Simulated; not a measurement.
**GeNH3 (triplet): PBE, r2SCAN, PBE0, B3LYP, CAM-B3LYP, wB97X-V over vertical spin and charge gaps and displaced geometries, cc-pVDZ**

How well do these functionals follow the top wave-function level for GeNH3 (triplet) over vertical spin and charge gaps and displaced geometries?

The runs use an electronic-structure code, Gaussian basis; cc-pVDZ, all electrons in the functionals.

Plan: PBE, r2SCAN, PBE0, B3LYP, CAM-B3LYP, wB97X-V, at charge 0, triplet; charge 0, singlet; charge 0, quintet; charge 1, doublet; charge 1, quartet; displaced geometry v1; displaced geometry v2 (not every functional at every point).

20 further runs of the same task are left out: 1 for a known fault of the program, 8 that didn't finish, 11 set aside as unsound or not needed.

### Step 1. What is computed

The geometry is a PBE0/def2-TZVP stationary point (not a proven minimum). No spin-orbit coupling is included. The filled d shell of Ge may be among the frozen orbitals whatever the setting's name suggests; the logs give the count.

5 atoms, charge 0, spin multiplicity 3.

Atoms are counted from 1 here; the program's logs count them from 0.

Bond lengths: Ge1–N2 1.848 Å, Ge1–H3 1.560 Å, N2–H4 1.011 Å, N2–H5 1.011 Å. Angles: N2–Ge1–H3 112.8°, Ge1–N2–H4 116.0°, Ge1–N2–H5 116.0°, H4–N2–H5 109.5°.

No dispersion term is added; wB97X-V holds VV10 nonlocal correlation. B3LYP takes the VWN-RPA correlation.

The geometry shown and the zero of energy belong to the point charge 0, triplet. The yardstick, UCCSDT(Q), and other wave-function levels (R restricted, U unrestricted, valence and pair active spaces) come from earlier runs.

### Step 2. PBE, charge 0, triplet

File in.yaml:

```yaml
crystal:
  periodic: [false, false, false]
  atoms:
    - {symbol: Ge, position_ang: [0.000000, 0.044402, 0.330415]}
    - {symbol: N, position_ang: [0.000000, -0.159538, -1.505832]}
    - {symbol: H, position_ang: [0.000001, -1.318371, 1.090661]}
    - {symbol: H, position_ang: [0.825986, 0.167726, -1.988690]}
    - {symbol: H, position_ang: [-0.825986, 0.167724, -1.988690]}
basis:
  gaussian: {orbitals: cc-pVDZ}
magnetization: {spin_polarized: true, initial_magnetization: 2}
hamiltonian: {xc: {name: PBE}}
output: {orbitals: {seedname: orbitals}}
```

The run is started by

```sh
> dft run in.yaml --threads 1 --pin off --events-out ev --progress --plain --max-ram 2393MiB
```

Standard output (excerpt; [...] marks lines left out):

```text
Functional definition: PBE
  name "PBE"
  cite "Perdew, Burke & Ernzerhof, Phys. Rev. Lett. 77, 3865 (1996) doi:10.1103/PhysRevLett.77.3865"
  parent pbe
[...]
747 factors; their error is unknown
[...]
mean field -58043.69250116 eV, -2133.0663559899 hartree, gradient 6.3e-5 eV, S^2 2.002139; 0 other end points of the search recorded, 0 dependent functions left out
reference -58043.69253277 eV, -2133.0663571515 hartree; 22, 20 occupied and 34, 36 virtual orbitals, 747 factors
Total energy: -58043.69253277 eV, -2133.0663571515 hartree
```

Run time: 1.5 s. Hardware: 1 thread of Arm Neoverse V1, shared host.

From the report: ⟨S²⟩ of the determinant 2.002 (pure triplet: 2.00).

### Step 3. PBE, charge 0, singlet

in.yaml, as its differences from that of step 2:

```diff
@@ -10,3 +10,3 @@
   gaussian: {orbitals: cc-pVDZ}
-magnetization: {spin_polarized: true, initial_magnetization: 2}
+magnetization: {spin_polarized: true, initial_magnetization: 0}
 hamiltonian: {xc: {name: PBE}}
```

The command is unchanged.

Standard output (excerpt; [...] marks lines left out):

```text
Functional definition: PBE
  name "PBE"
  cite "Perdew, Burke & Ernzerhof, Phys. Rev. Lett. 77, 3865 (1996) doi:10.1103/PhysRevLett.77.3865"
  parent pbe
[...]
747 factors; their error is unknown
[...]
mean field -58044.08332890 eV, -2133.0807186442 hartree, gradient 2.8e-5 eV, S^2 0.263775; 11 other end points of the search recorded, 0 dependent functions left out
reference -58044.08335872 eV, -2133.0807197401 hartree; 21, 21 occupied and 35, 35 virtual orbitals, 747 factors
Total energy: -58044.08335872 eV, -2133.0807197401 hartree
```

Run time: 7.5 s. Hardware: 1 thread of Arm Neoverse V1, shared host.

From the report: ⟨S²⟩ of the determinant 0.264 (pure singlet: 0.00).

From charge 0, triplet: -0.391 eV.

### Step 4. PBE, charge 0, quintet

in.yaml, as its differences from that of step 3:

```diff
@@ -10,3 +10,3 @@
   gaussian: {orbitals: cc-pVDZ}
-magnetization: {spin_polarized: true, initial_magnetization: 0}
+magnetization: {spin_polarized: true, initial_magnetization: 4}
 hamiltonian: {xc: {name: PBE}}
```

Same command.

Standard output (excerpt; [...] marks lines left out):

```text
Functional definition: PBE
  name "PBE"
  cite "Perdew, Burke & Ernzerhof, Phys. Rev. Lett. 77, 3865 (1996) doi:10.1103/PhysRevLett.77.3865"
  parent pbe
[...]
747 factors; their error is unknown
[...]
mean field -58037.19891954 eV, -2132.8277212666 hartree, gradient 2.9e-5 eV, S^2 6.002385; 1 other end points of the search recorded, 0 dependent functions left out
reference -58037.19895523 eV, -2132.8277225785 hartree; 23, 19 occupied and 33, 37 virtual orbitals, 747 factors
Total energy: -58037.19895523 eV, -2132.8277225785 hartree
```

It took 2.4 s on 1 thread of Arm Neoverse V1, shared host.

From the report: ⟨S²⟩ of the determinant 6.002 (pure quintet: 6.00).

From charge 0, triplet: +6.494 eV.

### Step 5. PBE, charge 1, doublet

in.yaml, as its differences from that of step 4:

```diff
@@ -10,3 +10,4 @@
   gaussian: {orbitals: cc-pVDZ}
-magnetization: {spin_polarized: true, initial_magnetization: 4}
+total_charge: 1
+magnetization: {spin_polarized: true, initial_magnetization: 1}
 hamiltonian: {xc: {name: PBE}}
```

Launched as before.

Standard output (excerpt; [...] marks lines left out):

```text
Functional definition: PBE
  name "PBE"
  cite "Perdew, Burke & Ernzerhof, Phys. Rev. Lett. 77, 3865 (1996) doi:10.1103/PhysRevLett.77.3865"
  parent pbe
[...]
747 factors; their error is unknown
[...]
mean field -58036.61363960 eV, -2132.8062126255 hartree, gradient 3.1e-5 eV, S^2 0.753695; 3 other end points of the search recorded, 0 dependent functions left out
reference -58036.61366745 eV, -2132.8062136492 hartree; 21, 20 occupied and 35, 36 virtual orbitals, 747 factors
Total energy: -58036.61366745 eV, -2132.8062136492 hartree
```

Wall time 3 s (1 thread of Arm Neoverse V1, shared host).

From the report: ⟨S²⟩ of the determinant 0.754 (pure doublet: 0.75).

From charge 0, triplet: +7.079 eV.

### Step 6. PBE, charge 1, quartet

in.yaml, as its differences from that of step 5:

```diff
@@ -11,3 +11,3 @@
 total_charge: 1
-magnetization: {spin_polarized: true, initial_magnetization: 1}
+magnetization: {spin_polarized: true, initial_magnetization: 3}
 hamiltonian: {xc: {name: PBE}}
```

Same command.

Standard output (excerpt; [...] marks lines left out):

```text
Functional definition: PBE
  name "PBE"
  cite "Perdew, Burke & Ernzerhof, Phys. Rev. Lett. 77, 3865 (1996) doi:10.1103/PhysRevLett.77.3865"
  parent pbe
[...]
747 factors; their error is unknown
[...]
mean field -58033.15690818 eV, -2132.6791800892 hartree, gradient 4.3e-5 eV, S^2 3.753587; 1 other end points of the search recorded, 0 dependent functions left out
reference -58033.15693940 eV, -2132.6791812363 hartree; 22, 19 occupied and 34, 37 virtual orbitals, 747 factors
Total energy: -58033.15693940 eV, -2132.6791812363 hartree
```

It took 2.5 s on 1 thread of Arm Neoverse V1, shared host.

From the report: ⟨S²⟩ of the determinant 3.754 (pure quartet: 3.75).

From charge 0, triplet: +10.536 eV.

### Step 7. PBE, displaced geometry v1

File in.yaml:

```yaml
crystal:
  periodic: [false, false, false]
  atoms:
    - {symbol: Ge, position_ang: [0.001328, 0.046698, 0.333879]}
    - {symbol: N, position_ang: [0.000495, -0.173385, -1.513521]}
    - {symbol: H, position_ang: [0.048459, -1.272908, 1.040359]}
    - {symbol: H, position_ang: [0.771668, 0.150374, -2.009190]}
    - {symbol: H, position_ang: [-0.922689, 0.166554, -2.060679]}
basis:
  gaussian: {orbitals: cc-pVDZ}
magnetization: {spin_polarized: true, initial_magnetization: 2}
hamiltonian: {xc: {name: PBE}}
output: {orbitals: {seedname: orbitals}}
```

Launched as before.

Standard output (excerpt; [...] marks lines left out):

```text
Functional definition: PBE
  name "PBE"
  cite "Perdew, Burke & Ernzerhof, Phys. Rev. Lett. 77, 3865 (1996) doi:10.1103/PhysRevLett.77.3865"
  parent pbe
[...]
747 factors; their error is unknown
[...]
mean field -58043.42794004 eV, -2133.0566335481 hartree, gradient 1.6e-5 eV, S^2 2.002127; 0 other end points of the search recorded, 0 dependent functions left out
reference -58043.42797108 eV, -2133.0566346886 hartree; 22, 20 occupied and 34, 36 virtual orbitals, 747 factors
Total energy: -58043.42797108 eV, -2133.0566346886 hartree
```

It took 1.4 s on 1 thread of Arm Neoverse V1, shared host.

From the report: ⟨S²⟩ of the determinant 2.002 (pure triplet: 2.00).

From charge 0, triplet: +0.265 eV.

### Step 8. PBE, displaced geometry v2

File in.yaml:

```yaml
crystal:
  periodic: [false, false, false]
  atoms:
    - {symbol: Ge, position_ang: [0.028020, 0.045362, 0.329236]}
    - {symbol: N, position_ang: [-0.136854, -0.150204, -1.495417]}
    - {symbol: H, position_ang: [-0.060234, -1.341461, 1.092896]}
    - {symbol: H, position_ang: [0.848861, 0.089366, -1.968241]}
    - {symbol: H, position_ang: [-0.906170, 0.070233, -2.071124]}
basis:
  gaussian: {orbitals: cc-pVDZ}
magnetization: {spin_polarized: true, initial_magnetization: 2}
hamiltonian: {xc: {name: PBE}}
output: {orbitals: {seedname: orbitals}}
```

Launched as before.

Standard output (excerpt; [...] marks lines left out):

```text
Functional definition: PBE
  name "PBE"
  cite "Perdew, Burke & Ernzerhof, Phys. Rev. Lett. 77, 3865 (1996) doi:10.1103/PhysRevLett.77.3865"
  parent pbe
[...]
747 factors; their error is unknown
[...]
mean field -58043.43916133 eV, -2133.0570459228 hartree, gradient 3.3e-5 eV, S^2 2.002355; 0 other end points of the search recorded, 0 dependent functions left out
reference -58043.43919257 eV, -2133.0570470706 hartree; 22, 20 occupied and 34, 36 virtual orbitals, 747 factors
Total energy: -58043.43919257 eV, -2133.0570470706 hartree
```

Wall time 1.6 s (1 thread of Arm Neoverse V1, shared host).

From the report: ⟨S²⟩ of the determinant 2.002 (pure triplet: 2.00).

From charge 0, triplet: +0.253 eV.

### Step 9. r2SCAN, charge 0, triplet

File in.yaml:

```yaml
crystal:
  periodic: [false, false, false]
  atoms:
    - {symbol: Ge, position_ang: [0.000000, 0.044402, 0.330415]}
    - {symbol: N, position_ang: [0.000000, -0.159538, -1.505832]}
    - {symbol: H, position_ang: [0.000001, -1.318371, 1.090661]}
    - {symbol: H, position_ang: [0.825986, 0.167726, -1.988690]}
    - {symbol: H, position_ang: [-0.825986, 0.167724, -1.988690]}
basis:
  gaussian: {orbitals: cc-pVDZ}
magnetization: {spin_polarized: true, initial_magnetization: 2}
hamiltonian: {xc: {name: r2SCAN}}
output: {forces: true}
```

The command is unchanged.

Standard output:

```text
Functional definition: r2SCAN
  name "r2SCAN"
  cite "Furness, Kaplan, Ning, Perdew & Sun, J. Phys. Chem. Lett. 11, 8208 (2020) doi:10.1021/acs.jpclett.0c02405"
  cite "Furness, Kaplan, Ning, Perdew & Sun, J. Phys. Chem. Lett. 11, 9248 (2020) doi:10.1021/acs.jpclett.0c03077"
  parent r2scan
  parameter k0 = 0.174
  parameter k1 = 0.065
  parameter a1 = 4.9479
  exchange = r2scan_x(k0 = k0, k1 = k1, a1 = a1)
  correlation = r2scan_c
747 factors; their error is unknown
mean field evaluation 1: about -58046.9167 eV, gradient 3.9e1 eV
mean field evaluation 2: about -58011.5516 eV, gradient 8.2e1 eV
mean field evaluation 4: about -58052.9360 eV, gradient 4.5e0 eV
mean field evaluation 8: about -58053.0859 eV, gradient 7.7e-2 eV
mean field evaluation 16: about -58053.0859 eV, gradient 4.7e-5 eV
mean field -58053.08591786 eV, -2133.4115576865 hartree, gradient 4.7e-5 eV, S^2 2.005639; 0 other end points of the search recorded, 0 dependent functions left out
the calculation of the forces begins
reference -58053.08592767 eV, -2133.4115580468 hartree; 22, 20 occupied and 34, 36 virtual orbitals, 747 factors
Total energy: -58053.08592767 eV, -2133.4115580468 hartree
Atom 0 at     0.000000     0.044402     0.330415 Å, force    -0.000000     0.152727     0.328504 eV/Å
Atom 1 at     0.000000    -0.159538    -1.505832 Å, force     0.000000    -0.455223     0.138378 eV/Å
Atom 2 at     0.000001    -1.318371     1.090661 Å, force     0.000000    -0.068249    -0.006741 eV/Å
Atom 3 at     0.825986     0.167726    -1.988690 Å, force     0.313056     0.185373    -0.230071 eV/Å
Atom 4 at    -0.825986     0.167724    -1.988690 Å, force    -0.313057     0.185372    -0.230071 eV/Å
Dipole moment:    -0.000000     0.146834    -0.325148 e Å
```

Wall time 4.4 s (1 thread of Arm Neoverse V1, shared host).

From the report: ⟨S²⟩ of the determinant 2.006 (pure triplet: 2.00).

### Step 10. r2SCAN, charge 0, singlet

in.yaml, as its differences from that of step 9:

```diff
@@ -10,4 +10,3 @@
   gaussian: {orbitals: cc-pVDZ}
-magnetization: {spin_polarized: true, initial_magnetization: 2}
+magnetization: {spin_polarized: true, initial_magnetization: 0}
 hamiltonian: {xc: {name: r2SCAN}}
-output: {forces: true}
```

Launched as before.

Standard output (excerpt; [...] marks lines left out):

```text
Functional definition: r2SCAN
  name "r2SCAN"
  cite "Furness, Kaplan, Ning, Perdew & Sun, J. Phys. Chem. Lett. 11, 8208 (2020) doi:10.1021/acs.jpclett.0c02405"
  cite "Furness, Kaplan, Ning, Perdew & Sun, J. Phys. Chem. Lett. 11, 9248 (2020) doi:10.1021/acs.jpclett.0c03077"
  parent r2scan
[...]
747 factors; their error is unknown
[...]
mean field -58053.36785589 eV, -2133.4219187180 hartree, gradient 2.3e-5 eV, S^2 0.430801; 10 other end points of the search recorded, 0 dependent functions left out
reference -58053.36786527 eV, -2133.4219190626 hartree; 21, 21 occupied and 35, 35 virtual orbitals, 747 factors
Total energy: -58053.36786527 eV, -2133.4219190626 hartree
```

Wall time 18 s (1 thread of Arm Neoverse V1, shared host).

From the report: ⟨S²⟩ of the determinant 0.431 (pure singlet: 0.00).

From charge 0, triplet: -0.282 eV.

### Step 11. r2SCAN, charge 0, quintet

in.yaml, as its differences from that of step 10:

```diff
@@ -10,3 +10,3 @@
   gaussian: {orbitals: cc-pVDZ}
-magnetization: {spin_polarized: true, initial_magnetization: 0}
+magnetization: {spin_polarized: true, initial_magnetization: 4}
 hamiltonian: {xc: {name: r2SCAN}}
```

Same command.

Standard output (excerpt; [...] marks lines left out):

```text
Functional definition: r2SCAN
  name "r2SCAN"
  cite "Furness, Kaplan, Ning, Perdew & Sun, J. Phys. Chem. Lett. 11, 8208 (2020) doi:10.1021/acs.jpclett.0c02405"
  cite "Furness, Kaplan, Ning, Perdew & Sun, J. Phys. Chem. Lett. 11, 9248 (2020) doi:10.1021/acs.jpclett.0c03077"
  parent r2scan
[...]
747 factors; their error is unknown
[...]
mean field -58046.72081451 eV, -2133.1776444529 hartree, gradient 3.1e-5 eV, S^2 6.005591; 0 other end points of the search recorded, 0 dependent functions left out
reference -58046.72082532 eV, -2133.1776448501 hartree; 23, 19 occupied and 33, 37 virtual orbitals, 747 factors
Total energy: -58046.72082532 eV, -2133.1776448501 hartree
```

It took 4.9 s on 1 thread of Arm Neoverse V1, shared host.

From the report: ⟨S²⟩ of the determinant 6.006 (pure quintet: 6.00).

From charge 0, triplet: +6.365 eV.

### Step 12. r2SCAN, charge 1, doublet

in.yaml, as its differences from that of step 11:

```diff
@@ -10,3 +10,4 @@
   gaussian: {orbitals: cc-pVDZ}
-magnetization: {spin_polarized: true, initial_magnetization: 4}
+total_charge: 1
+magnetization: {spin_polarized: true, initial_magnetization: 1}
 hamiltonian: {xc: {name: r2SCAN}}
```

Same command.

Standard output (excerpt; [...] marks lines left out):

```text
Functional definition: r2SCAN
  name "r2SCAN"
  cite "Furness, Kaplan, Ning, Perdew & Sun, J. Phys. Chem. Lett. 11, 8208 (2020) doi:10.1021/acs.jpclett.0c02405"
  cite "Furness, Kaplan, Ning, Perdew & Sun, J. Phys. Chem. Lett. 11, 9248 (2020) doi:10.1021/acs.jpclett.0c03077"
  parent r2scan
[...]
747 factors; their error is unknown
[...]
mean field -58045.79111652 eV, -2133.1434786819 hartree, gradient 4.0e-5 eV, S^2 0.760133; 0 other end points of the search recorded, 0 dependent functions left out
reference -58045.79112615 eV, -2133.1434790355 hartree; 21, 20 occupied and 35, 36 virtual orbitals, 747 factors
Total energy: -58045.79112615 eV, -2133.1434790355 hartree
```

Wall time 3.9 s (1 thread of Arm Neoverse V1, shared host).

From the report: ⟨S²⟩ of the determinant 0.760 (pure doublet: 0.75).

From charge 0, triplet: +7.295 eV.

### Step 13. r2SCAN, charge 1, quartet

in.yaml, as its differences from that of step 12:

```diff
@@ -11,3 +11,3 @@
 total_charge: 1
-magnetization: {spin_polarized: true, initial_magnetization: 1}
+magnetization: {spin_polarized: true, initial_magnetization: 3}
 hamiltonian: {xc: {name: r2SCAN}}
```

The command is unchanged.

Standard output (excerpt; [...] marks lines left out):

```text
Functional definition: r2SCAN
  name "r2SCAN"
  cite "Furness, Kaplan, Ning, Perdew & Sun, J. Phys. Chem. Lett. 11, 8208 (2020) doi:10.1021/acs.jpclett.0c02405"
  cite "Furness, Kaplan, Ning, Perdew & Sun, J. Phys. Chem. Lett. 11, 9248 (2020) doi:10.1021/acs.jpclett.0c03077"
  parent r2scan
[...]
747 factors; their error is unknown
[...]
mean field -58042.73860620 eV, -2133.0313009964 hartree, gradient 5.3e-5 eV, S^2 3.757361; 0 other end points of the search recorded, 0 dependent functions left out
reference -58042.73861616 eV, -2133.0313013625 hartree; 22, 19 occupied and 34, 37 virtual orbitals, 747 factors
Total energy: -58042.73861616 eV, -2133.0313013625 hartree
```

Run time: 4.4 s. Hardware: 1 thread of Arm Neoverse V1, shared host.

From the report: ⟨S²⟩ of the determinant 3.757 (pure quartet: 3.75).

From charge 0, triplet: +10.347 eV.

### Step 14. r2SCAN, displaced geometry v1

File in.yaml:

```yaml
crystal:
  periodic: [false, false, false]
  atoms:
    - {symbol: Ge, position_ang: [0.001328, 0.046698, 0.333879]}
    - {symbol: N, position_ang: [0.000495, -0.173385, -1.513521]}
    - {symbol: H, position_ang: [0.048459, -1.272908, 1.040359]}
    - {symbol: H, position_ang: [0.771668, 0.150374, -2.009190]}
    - {symbol: H, position_ang: [-0.922689, 0.166554, -2.060679]}
basis:
  gaussian: {orbitals: cc-pVDZ}
magnetization: {spin_polarized: true, initial_magnetization: 2}
hamiltonian: {xc: {name: r2SCAN}}
output: {forces: true}
```

Same command.

Standard output:

```text
Functional definition: r2SCAN
  name "r2SCAN"
  cite "Furness, Kaplan, Ning, Perdew & Sun, J. Phys. Chem. Lett. 11, 8208 (2020) doi:10.1021/acs.jpclett.0c02405"
  cite "Furness, Kaplan, Ning, Perdew & Sun, J. Phys. Chem. Lett. 11, 9248 (2020) doi:10.1021/acs.jpclett.0c03077"
  parent r2scan
  parameter k0 = 0.174
  parameter k1 = 0.065
  parameter a1 = 4.9479
  exchange = r2scan_x(k0 = k0, k1 = k1, a1 = a1)
  correlation = r2scan_c
747 factors; their error is unknown
mean field evaluation 1: about -58046.7548 eV, gradient 3.8e1 eV
mean field evaluation 2: about -58012.5181 eV, gradient 8.1e1 eV
mean field evaluation 4: about -58052.6453 eV, gradient 4.7e0 eV
mean field evaluation 8: about -58052.8076 eV, gradient 9.9e-2 eV
mean field evaluation 16: about -58052.8077 eV, gradient 9.0e-5 eV
mean field -58052.80769420 eV, -2133.4013331556 hartree, gradient 9.0e-5 eV, S^2 2.005645; 0 other end points of the search recorded, 0 dependent functions left out
the calculation of the forces begins
reference -58052.80770402 eV, -2133.4013335165 hartree; 22, 20 occupied and 34, 36 virtual orbitals, 747 factors
Total energy: -58052.80770402 eV, -2133.4013335165 hartree
Atom 0 at     0.001328     0.046698     0.333879 Å, force    -0.013655     1.045939    -0.464228 eV/Å
Atom 1 at     0.000495    -0.173385    -1.513521 Å, force    -4.692759    -0.100441    -0.417632 eV/Å
Atom 2 at     0.048459    -1.272908     1.040359 Å, force     0.017099    -0.970644     0.506704 eV/Å
Atom 3 at     0.771668     0.150374    -2.009190 Å, force     2.003009     0.949485    -1.252274 eV/Å
Atom 4 at    -0.922689     0.166554    -2.060679 Å, force     2.686305    -0.924338     1.627430 eV/Å
Dipole moment:    -0.022963     0.131266    -0.316431 e Å
```

Run time: 4.1 s. Hardware: 1 thread of Arm Neoverse V1, shared host.

From the report: ⟨S²⟩ of the determinant 2.006 (pure triplet: 2.00).

From charge 0, triplet: +0.278 eV.

### Step 15. r2SCAN, displaced geometry v2

File in.yaml:

```yaml
crystal:
  periodic: [false, false, false]
  atoms:
    - {symbol: Ge, position_ang: [0.028020, 0.045362, 0.329236]}
    - {symbol: N, position_ang: [-0.136854, -0.150204, -1.495417]}
    - {symbol: H, position_ang: [-0.060234, -1.341461, 1.092896]}
    - {symbol: H, position_ang: [0.848861, 0.089366, -1.968241]}
    - {symbol: H, position_ang: [-0.906170, 0.070233, -2.071124]}
basis:
  gaussian: {orbitals: cc-pVDZ}
magnetization: {spin_polarized: true, initial_magnetization: 2}
hamiltonian: {xc: {name: r2SCAN}}
output: {forces: true}
```

The command is unchanged.

Standard output:

```text
Functional definition: r2SCAN
  name "r2SCAN"
  cite "Furness, Kaplan, Ning, Perdew & Sun, J. Phys. Chem. Lett. 11, 8208 (2020) doi:10.1021/acs.jpclett.0c02405"
  cite "Furness, Kaplan, Ning, Perdew & Sun, J. Phys. Chem. Lett. 11, 9248 (2020) doi:10.1021/acs.jpclett.0c03077"
  parent r2scan
  parameter k0 = 0.174
  parameter k1 = 0.065
  parameter a1 = 4.9479
  exchange = r2scan_x(k0 = k0, k1 = k1, a1 = a1)
  correlation = r2scan_c
747 factors; their error is unknown
mean field evaluation 1: about -58046.7486 eV, gradient 3.8e1 eV
mean field evaluation 2: about -58010.4449 eV, gradient 8.2e1 eV
mean field evaluation 4: about -58052.6313 eV, gradient 4.7e0 eV
mean field evaluation 8: about -58052.7927 eV, gradient 9.2e-2 eV
mean field evaluation 16: about -58052.7927 eV, gradient 3.1e-5 eV
mean field -58052.79271689 eV, -2133.4007827494 hartree, gradient 3.2e-5 eV, S^2 2.006190; 0 other end points of the search recorded, 0 dependent functions left out
the calculation of the forces begins
reference -58052.79272678 eV, -2133.4007831131 hartree; 22, 20 occupied and 34, 36 virtual orbitals, 747 factors
Total energy: -58052.79272678 eV, -2133.4007831131 hartree
Atom 0 at     0.028020     0.045362     0.329236 Å, force    -0.408349    -0.041104     0.450562 eV/Å
Atom 1 at    -0.136854    -0.150204    -1.495417 Å, force     4.629007    -0.191370    -0.345110 eV/Å
Atom 2 at    -0.060234    -1.341461     1.092896 Å, force     0.069255     0.172892    -0.134855 eV/Å
Atom 3 at     0.848861     0.089366    -1.968241 Å, force    -3.081876    -0.642503     0.880603 eV/Å
Atom 4 at    -0.906170     0.070233    -2.071124 Å, force    -1.208037     0.702086    -0.851199 eV/Å
Dipole moment:     0.026742     0.094762    -0.359975 e Å
```

Wall time 4.2 s (1 thread of Arm Neoverse V1, shared host).

From the report: ⟨S²⟩ of the determinant 2.006 (pure triplet: 2.00).

From charge 0, triplet: +0.293 eV.

(Continued in part 2 of 3.)
